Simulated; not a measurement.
# CaCu4As2: one candidate structure

Where does CaCu4As2 go from the start given, structure listed in a database for this formula (R-3m, No. 166)?

Program: an electronic-structure code. Level of theory: DFT PBE, scalar-relativistic, plane waves, PAW. These are calculated values, not measurements.

## (1) The starting structure

It takes space group R-3m (No. 166, trigonal). The conventional cell has a = 4.120 Å, b = 4.120 Å, c = 22.660 Å, α = 90.00°, β = 90.00°, γ = 120.00°. Ca (site symmetry -3m) is surrounded by 6 As at 3.01 Å and 8 Cu at 3.28 to 3.37 Å. Cu (site symmetry 3m) is surrounded by 4 As at 2.44 to 2.78 Å and 6 Cu at 2.54 to 2.58 Å. Cu (site symmetry 3m) has 3 As at 2.44 Å and 4 Cu at 2.54 to 2.78 Å in its first shell of neighbours. As (site symmetry 3m) is surrounded by 7 Cu at 2.44 to 2.78 Å and 3 Ca at 3.01 Å.

Structure file:

```
Ca Cu As
1.0
     2.05978    1.18921    7.55346
    -2.05978    1.18921    7.55346
     0.00000   -2.37843    7.55346
Ca Cu As
1 4 2
Direct
  0.00000 0.00000 0.00000
  0.14454 0.14454 0.14454
  0.56134 0.56134 0.56134
  0.85546 0.85546 0.85546
  0.43866 0.43866 0.43866
  0.25217 0.25217 0.25217
  0.74783 0.74783 0.74783
```

## (2) Quick check of gap, pressure and forces

Contents of input.yaml:

```yaml
crystal:
  lattice:
    - [2.0597807277, 1.1892149576, 7.5534594919]
    - [-2.0597807277, 1.1892149576, 7.5534594919]
    - [0.0, -2.3784299152, 7.5534594919]
  atoms:
    - { symbol: Ca, position: [0.0, 0.0, 0.0] }
    - { symbol: Cu, position: [0.14454057, 0.14454057, 0.14454057] }
    - { symbol: Cu, position: [0.5613398, 0.5613398, 0.5613398] }
    - { symbol: Cu, position: [0.85545943, 0.85545943, 0.85545943] }
    - { symbol: Cu, position: [0.4386602, 0.4386602, 0.4386602] }
    - { symbol: As, position: [0.2521704, 0.2521704, 0.2521704] }
    - { symbol: As, position: [0.7478296, 0.7478296, 0.7478296] }
basis:
  ecutwfc: 420
kpoints:
  mp_grid: { grid: [6, 6, 6] }
hamiltonian:
  xc: pbe
scf:
  occupations: { method: gaussian, width: 0.1 }
  lower_state_search: "off"
output:
  forces: true
  stress: true
  eigenvalues: true
```

Launch:

```console
$ dft run input.yaml --threads 1 --pin off --max-ram 2560MiB --backend cpu --events-out ev --progress --plain --runs-dir out
```

Standard output, cut to the lines that bear on the results:

```text
Warning: RAYON_NUM_THREADS=1 ignored (pool sized by the plan → 1); use --threads N
[...]
Pseudopotentials: kind: paw
Pseudopotential: Ca, paw, valence charge 10, recommended cutoff 420 eV (normal), Ca.paw
Pseudopotential: Cu, paw, valence charge 19, recommended cutoff 420 eV (normal), Cu.paw
Pseudopotential: As, paw, valence charge 15, recommended cutoff 420 eV (normal), As.paw
Functional definition: PBE
[...]
Crystal: 7 atoms, lattice volume = 111.014 Å³
Basis set: ecut = 420 eV, 2161 PW (Γ), FFT grids on a1−a3, a2−a3, a3, exchange–correlation on 60×60×108 points (8 copies of the dense FFT grid, shifted against one another)
Bands: 70, of which v1, the nominal top of the filled ones, is band 58 counted from 1 (57 counted from 0)
Symmetry: 12 space group operations
Space group: R-3m (ITA 166), of the structure as read, at distance tolerance 4.8e-5 Å
k-points: 32 of 216
[...]
SCF iter   1: F=—  HF=-38032.214209 eV  |F-HF|=—  |Δ(HF+E_count)|=         —  Δρ=6.04e-3  dr2=8.65e-2  ethr=1.77e-3  ⟨swp⟩=6.4  Hψ=8729  notcnv=0  defer=13
[...]
SCF iter  10: F=-38032.207286 eV  HF=-38032.207286 eV  |F-HF|=4.18e-8  |Δ(HF+E_count)|=   7.55e-8  Δρ=6.05e-6  dr2=6.26e-8  ethr=8.62e-11  ⟨swp⟩=7.5  Hψ=10240  notcnv=0
[...]
SCF converged after 10 iterations
Free energy (F): -38032.207286 eV
[...]
E sigma→0 (E₀):  -38032.202183 eV
Entropy (-TS):   -0.010206 eV (-1.458 meV/atom)
Fermi energy:    13.656070 eV
[...]
--- Forces (eV/Å), atoms counted from 1 ---
  atom   1  Ca     0.00000000     0.00000000     0.00000000
  atom   2  Cu    -0.00000000    -0.00000000     0.00365018
  atom   3  Cu     0.00000000     0.00000000     0.05697353
  atom   4  Cu    -0.00000000     0.00000000    -0.00365018
  atom   5  Cu     0.00000000    -0.00000000    -0.05697353
  atom   6  As     0.00000000    -0.00000000     0.27491626
  atom   7  As     0.00000000     0.00000000    -0.27491626
[...]
--- Stress (GPa, compression-positive) ---
        2.979232      -0.000000      -0.000000
       -0.000000       2.979232      -0.000000
       -0.000000      -0.000000       2.322128
  P = ⅓ Tr σ = 2.7602 GPa (27.602 kbar)
--- Band table (eV; the first three rows and the last of 32) ---
[...]
```

Wall time 14 s (1 thread of Arm Neoverse V2, shared host); peak memory 0.5 GiB.

The probe gives pressure 2.8 GPa, largest force 0.27 eV/Å, gap on this mesh none (metal). The gap decides the next run's mesh: 12×12×12 points.

(Continued in part 2 of 2.)
